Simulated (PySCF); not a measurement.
# Solver options tried on C³⁺

The same problem is solved with other solver options, one edit a run.

Method: each script names its method and basis; program: PySCF 2.14.0.

2 further runs of the same task are left out: 2 that didn't finish.

### 1 The atom

C³⁺: 1 atom, charge 3, spin multiplicity 2.

### 2 Base script

input.py

```python
from pyscf import gto, dft, tdscf

mol = gto.M(
    atom='C 0 0 0',
    basis='6-311++g**',
    charge=3,
    spin=1,
    verbose=4,
)
mf = dft.UKS(mol, xc='pbesol')
mf = mf.density_fit(auxbasis='def2-universal-jkfit')
mf.kernel()
td = tdscf.TDA(mf)
td.nstates = 8
td.kernel()
td.analyze()
mf.dip_moment()
print('orbital energies (hartree):', [e[max(0, n-3):n+3].round(4) for e, n in zip(mf.mo_energy, mol.nelec)])
```

Run with:

```
OMP_NUM_THREADS=1 python input.py
```

The log of this run is left out.

Base result: E(SCF) = -34.571859 Eh, 5 cycles, ⟨S²⟩ = 0.750, excitations 8.56, 8.56, 8.56, 36.96, 38.56 eV.

### 3 DIIS space 2

Run 1 changes DIIS space: default → 2.

Changes to input.py since step 2:

```diff
@@ -11,2 +11,3 @@
 mf = mf.density_fit(auxbasis='def2-universal-jkfit')
+mf.diis_space = 2
 mf.kernel()
```

Run with:

```
OMP_NUM_THREADS=1 python input.py
```

Standard output:

```text
PySCF version 2.14.0

[INPUT] verbose = 4
[INPUT] num. atoms = 1
[INPUT] num. electrons = 3
[INPUT] charge = 3
[INPUT] spin (= nelec alpha-beta = 2S) = 1
[INPUT] symmetry False subgroup None
[INPUT] Mole.unit = angstrom
[INPUT] Symbol           X                Y                Z      unit          X                Y                Z       unit  Magmom
[INPUT]  1 C      0.000000000000   0.000000000000   0.000000000000 AA    0.000000000000   0.000000000000   0.000000000000 Bohr   0.0

nuclear repulsion = 0
number of shells = 10
number of NR pGTOs = 35
number of NR cGTOs = 22
basis = 6-311++g**
ecp = {}

******** <class 'pyscf.df.df_jk.DFUKS'> ********
method = DFUKS
initial guess = minao
damping factor = 0
level_shift factor = 0
DIIS = <class 'pyscf.scf.diis.CDIIS'>
diis_start_cycle = 1
diis_space = 2
diis_damp = 0
SCF conv_tol = 1e-09
SCF conv_tol_grad = None
SCF max_cycles = 50
direct_scf = False
number electrons alpha = 2  beta = 1
XC library pyscf.dft.libxc version 7.0.0
    S. Lehtola, C. Steigemann, M. J.T. Oliveira, and M. A.L. Marques.,  SoftwareX 7, 1–5 (2018)
XC functionals = pbesol
    J. P. Perdew, A. Ruzsinszky, G. I. Csonka, O. A. Vydrov, G. E. Scuseria, L. A. Constantin, X. Zhou, and K. Burke.,  Phys. Rev. Lett. 100, 136406 (2008)
    J. P. Perdew, A. Ruzsinszky, G. I. Csonka, O. A. Vydrov, G. E. Scuseria, L. A. Constantin, X. Zhou, and K. Burke.,  Phys. Rev. Lett. 100, 136406 (2008)
radial grids:
    Treutler-Ahlrichs [JCP 102, 346 (1995); DOI:10.1063/1.469408] (M4) radial grids

becke partition: Becke, JCP 88, 2547 (1988); DOI:10.1063/1.454033
pruning grids: <function nwchem_prune>
grids dens level: 3
symmetrized grids: False
atomic radii adjust function: <function treutler_atomic_radii_adjust>
small_rho_cutoff = 0
Set gradient conv threshold to 3.16228e-05
tot grids = 14120
init E= -37.5552057056824
[... the frontier-level lines of each cycle are left out ...]

cycle= 1 E= -34.4635573924479  delta_E= 3.09  |g|= 0.403  |ddm|= 0.821
cycle= 2 E= -34.5717661719684  delta_E= -0.108  |g|= 0.0462  |ddm|= 0.814
cycle= 3 E= -34.5718587133011  delta_E= -9.25e-05  |g|= 0.00184  |ddm|= 0.00771
cycle= 4 E= -34.5718588318329  delta_E= -1.19e-07  |g|= 4.39e-05  |ddm|= 0.000546
cycle= 5 E= -34.5718588319107  delta_E= -7.78e-11  |g|= 2.28e-06  |ddm|= 9.71e-06
Extra cycle  E= -34.5718588319109  delta_E= -1.85e-13  |g|= 1.59e-07  |ddm|= 5.91e-07
converged SCF energy = -34.5718588319109  <S^2> = 0.7500005  2S+1 = 2.0000005

******** <class 'pyscf.tdscf.uks.TDA'> for <class 'pyscf.df.df_jk.DFUKS'> ********
nstates = 8
deg_eia_thresh = 1.000e-03
wfnsym = None
conv_tol = 1e-05
eigh lindep = 1e-12
eigh level_shift = 0
eigh max_cycle = 100

Excitation energies (eV)
[ 8.56493745  8.56493745  8.56493745 36.95703449 38.55558207 38.55558207
 38.55558207 48.12490438]

** Excitation energies and oscillator strengths **
Excited State   1:      8.56494 eV    144.76 nm  f=0.1025
       2a ->    3a      0.99994
Excited State   2:      8.56494 eV    144.76 nm  f=0.1025
       2a ->    4a     -0.47074
       2a ->    5a     -0.88220
Excited State   3:      8.56494 eV    144.76 nm  f=0.1025
       2a ->    4a     -0.88220
       2a ->    5a      0.47074
Excited State   4:     36.95703 eV     33.55 nm  f=0.0000
       2a ->    6a      0.99998
Excited State   5:     38.55558 eV     32.16 nm  f=0.0625
       2a ->    7a     -0.96216
       2a ->    8a      0.27083
Excited State   6:     38.55558 eV     32.16 nm  f=0.0625
       2a ->    7a     -0.24778
       2a ->    8a     -0.88625
       2a ->    9a      0.39022
Excited State   7:     38.55558 eV     32.16 nm  f=0.0625
       2a ->    7a     -0.10941
       2a ->    8a     -0.37459
       2a ->    9a     -0.92023
Excited State   8:     48.12490 eV     25.76 nm  f=0.0000
       2a ->   10a     -0.99998

** Transition electric dipole moments (AU) **
state          X           Y           Z        Dip. S.      Osc.
  1         0.3006      0.5507     -0.3076      0.4882      0.1025
  2        -0.4335     -0.0671     -0.5439      0.4882      0.1025
  3        -0.4581      0.4248      0.3128      0.4882      0.1025
  4        -0.0000      0.0000     -0.0000      0.0000      0.0000
  5        -0.2250      0.1229      0.0203      0.0661      0.0625
  6        -0.1051     -0.2098      0.1052      0.0661      0.0625
  7        -0.0668     -0.0837     -0.2338      0.0661      0.0625
  8         0.0000     -0.0000      0.0000      0.0000      0.0000

** Transition velocity dipole moments (imaginary part, AU) **
state          X           Y           Z        Dip. S.      Osc.
  1         0.0772      0.1415     -0.0790      0.0322      0.0683
  2        -0.1114     -0.0172     -0.1397      0.0322      0.0683
  3        -0.1177      0.1092      0.0804      0.0322      0.0683
  4        -0.0000      0.0000     -0.0000      0.0000      0.0000
  5        -0.3376      0.1844      0.0304      0.1489      0.0701
  6        -0.1578     -0.3148      0.1578      0.1489      0.0701
  7        -0.1003     -0.1256     -0.3508      0.1489      0.0701
  8         0.0000     -0.0000      0.0000      0.0000      0.0000

** Transition magnetic dipole moments (imaginary part, AU) **
state          X           Y           Z
  1        -0.0000      0.0000      0.0000
  2        -0.0000     -0.0000      0.0000
  3        -0.0000     -0.0000      0.0000
  4         0.0000     -0.0000     -0.0000
  5        -0.0000     -0.0000     -0.0000
  6         0.0000     -0.0000      0.0000
  7         0.0000     -0.0000      0.0000
  8        -0.0000      0.0000      0.0000

WARN: System has nonzero charge 3; the dipole moment is origin-dependent.
Location of origin: [0. 0. 0.]

Dipole moment(X, Y, Z, Debye):  0.00000,  0.00000,  0.00000
orbital energies (hartree): [array([-12.153 ,  -2.1107,  -1.8116,  -1.8116,  -1.8116]), array([-12.1169,  -1.8667,  -1.6034,  -1.6034])]
```

Wall time 1.3 s (1 thread of Arm Neoverse V2, shared host).

Outcome: E(SCF) = -34.571859 Eh (no change), 5 cycles, ⟨S²⟩ = 0.750, excitations 8.56, 8.56, 8.56, 36.96, 38.56 eV.

Spectrum from the printed roots.

excitation energy (eV) (relative intensity): 8.56 (100), 38.56 (61)

### 4 DIIS space off

Run 2 changes DIIS space: default → off.

Changes to input.py since step 2:

```diff
@@ -11,2 +11,3 @@
 mf = mf.density_fit(auxbasis='def2-universal-jkfit')
+mf.diis = False
 mf.kernel()
```

Run with:

```
OMP_NUM_THREADS=1 python input.py
```

Standard output:

```text
PySCF version 2.14.0

[INPUT] verbose = 4
[INPUT] num. atoms = 1
[INPUT] num. electrons = 3
[INPUT] charge = 3
[INPUT] spin (= nelec alpha-beta = 2S) = 1
[INPUT] symmetry False subgroup None
[INPUT] Mole.unit = angstrom
[INPUT] Symbol           X                Y                Z      unit          X                Y                Z       unit  Magmom
[INPUT]  1 C      0.000000000000   0.000000000000   0.000000000000 AA    0.000000000000   0.000000000000   0.000000000000 Bohr   0.0

nuclear repulsion = 0
number of shells = 10
number of NR pGTOs = 35
number of NR cGTOs = 22
basis = 6-311++g**
ecp = {}

******** <class 'pyscf.df.df_jk.DFUKS'> ********
method = DFUKS
initial guess = minao
damping factor = 0
level_shift factor = 0
DIIS disabled
SCF conv_tol = 1e-09
SCF conv_tol_grad = None
SCF max_cycles = 50
direct_scf = False
number electrons alpha = 2  beta = 1
XC library pyscf.dft.libxc version 7.0.0
    S. Lehtola, C. Steigemann, M. J.T. Oliveira, and M. A.L. Marques.,  SoftwareX 7, 1–5 (2018)
XC functionals = pbesol
    J. P. Perdew, A. Ruzsinszky, G. I. Csonka, O. A. Vydrov, G. E. Scuseria, L. A. Constantin, X. Zhou, and K. Burke.,  Phys. Rev. Lett. 100, 136406 (2008)
    J. P. Perdew, A. Ruzsinszky, G. I. Csonka, O. A. Vydrov, G. E. Scuseria, L. A. Constantin, X. Zhou, and K. Burke.,  Phys. Rev. Lett. 100, 136406 (2008)
radial grids:
    Treutler-Ahlrichs [JCP 102, 346 (1995); DOI:10.1063/1.469408] (M4) radial grids

becke partition: Becke, JCP 88, 2547 (1988); DOI:10.1063/1.454033
pruning grids: <function nwchem_prune>
grids dens level: 3
symmetrized grids: False
atomic radii adjust function: <function treutler_atomic_radii_adjust>
small_rho_cutoff = 0
Set gradient conv threshold to 3.16228e-05
tot grids = 14120
init E= -37.5552057056824
[... the frontier-level lines of each cycle are left out ...]

cycle= 1 E= -34.4635573924479  delta_E= 3.09  |g|= 0.403  |ddm|= 0.821
cycle= 2 E= -34.5717661719684  delta_E= -0.108  |g|= 0.0462  |ddm|= 0.814
cycle= 3 E= -34.5718583134077  delta_E= -9.21e-05  |g|= 0.00376  |ddm|= 0.00813
cycle= 4 E= -34.5718588283672  delta_E= -5.15e-07  |g|= 0.000313  |ddm|= 0.000869
cycle= 5 E= -34.5718588318865  delta_E= -3.52e-09  |g|= 2.6e-05  |ddm|= 5.9e-05
cycle= 6 E= -34.5718588319107  delta_E= -2.42e-11  |g|= 2.16e-06  |ddm|= 5.05e-06
Extra cycle  E= -34.5718588319109  delta_E= -1.56e-13  |g|= 1.79e-07  |ddm|= 4.14e-07
converged SCF energy = -34.5718588319109  <S^2> = 0.7500005  2S+1 = 2.0000005

******** <class 'pyscf.tdscf.uks.TDA'> for <class 'pyscf.df.df_jk.DFUKS'> ********
nstates = 8
deg_eia_thresh = 1.000e-03
wfnsym = None
conv_tol = 1e-05
eigh lindep = 1e-12
eigh level_shift = 0
eigh max_cycle = 100

Excitation energies (eV)
[ 8.56493754  8.56493754  8.56493754 36.95703402 38.55558169 38.55558169
 38.55558169 48.12490319]

** Excitation energies and oscillator strengths **
Excited State   1:      8.56494 eV    144.76 nm  f=0.1025
       2a ->    3a      0.99994
Excited State   2:      8.56494 eV    144.76 nm  f=0.1025
       2a ->    4a     -0.99407
       2a ->    5a      0.10816
Excited State   3:      8.56494 eV    144.76 nm  f=0.1025
       2a ->    4a      0.10816
       2a ->    5a      0.99407
Excited State   4:     36.95703 eV     33.55 nm  f=0.0000
       2a ->    6a     -0.99998
Excited State   5:     38.55558 eV     32.16 nm  f=0.0625
       2a ->    7a     -0.97430
       2a ->    8a      0.22288
Excited State   6:     38.55558 eV     32.16 nm  f=0.0625
       2a ->    7a     -0.22321
       2a ->    8a     -0.97380
Excited State   7:     38.55558 eV     32.16 nm  f=0.0625
       2a ->    9a     -0.99896
Excited State   8:     48.12490 eV     25.76 nm  f=0.0000
       2a ->   10a     -0.99998

** Transition electric dipole moments (AU) **
state          X           Y           Z        Dip. S.      Osc.
  1        -0.0505      0.6630      0.2147      0.4882      0.1025
  2        -0.0052      0.2149     -0.6649      0.4882      0.1025
  3         0.6969      0.0497      0.0105      0.4882      0.1025
  4        -0.0000     -0.0000     -0.0000      0.0000      0.0000
  5         0.0460      0.0995     -0.2326      0.0661      0.0625
  6        -0.2449     -0.0418     -0.0663      0.0661      0.0625
  7         0.0635     -0.2334     -0.0873      0.0661      0.0625
  8         0.0000      0.0000     -0.0000      0.0000      0.0000

** Transition velocity dipole moments (imaginary part, AU) **
state          X           Y           Z        Dip. S.      Osc.
  1        -0.0130      0.1704      0.0552      0.0322      0.0683
  2        -0.0013      0.0552     -0.1708      0.0322      0.0683
  3         0.1791      0.0128      0.0027      0.0322      0.0683
  4        -0.0000     -0.0000     -0.0000      0.0000      0.0000
  5         0.0690      0.1494     -0.3490      0.1489      0.0701
  6        -0.3675     -0.0628     -0.0995      0.1489      0.0701
  7         0.0953     -0.3502     -0.1310      0.1489      0.0701
  8         0.0000      0.0000     -0.0000      0.0000      0.0000

** Transition magnetic dipole moments (imaginary part, AU) **
state          X           Y           Z
  1        -0.0000     -0.0000      0.0000
  2         0.0000      0.0000      0.0000
  3        -0.0000     -0.0000      0.0000
  4        -0.0000      0.0000     -0.0000
  5        -0.0000      0.0000      0.0000
  6        -0.0000      0.0000      0.0000
  7        -0.0000      0.0000     -0.0000
  8         0.0000      0.0000      0.0000

WARN: System has nonzero charge 3; the dipole moment is origin-dependent.
Location of origin: [0. 0. 0.]

Dipole moment(X, Y, Z, Debye):  0.00000, -0.00000, -0.00000
orbital energies (hartree): [array([-12.153 ,  -2.1107,  -1.8116,  -1.8116,  -1.8116]), array([-12.1169,  -1.8667,  -1.6034,  -1.6034])]
```

It took 1.3 s on 1 thread of Arm Neoverse V2, shared host.

Result: E(SCF) = -34.571859 Eh (no change), 6 cycles, ⟨S²⟩ = 0.750, excitations 8.56, 8.56, 8.56, 36.96, 38.56 eV.

Spectrum from the printed roots.

```
excitation energy (eV)  relative intensity
                  8.56                 100
                 38.56                  61
```

(Continued in part 2 of 2.)
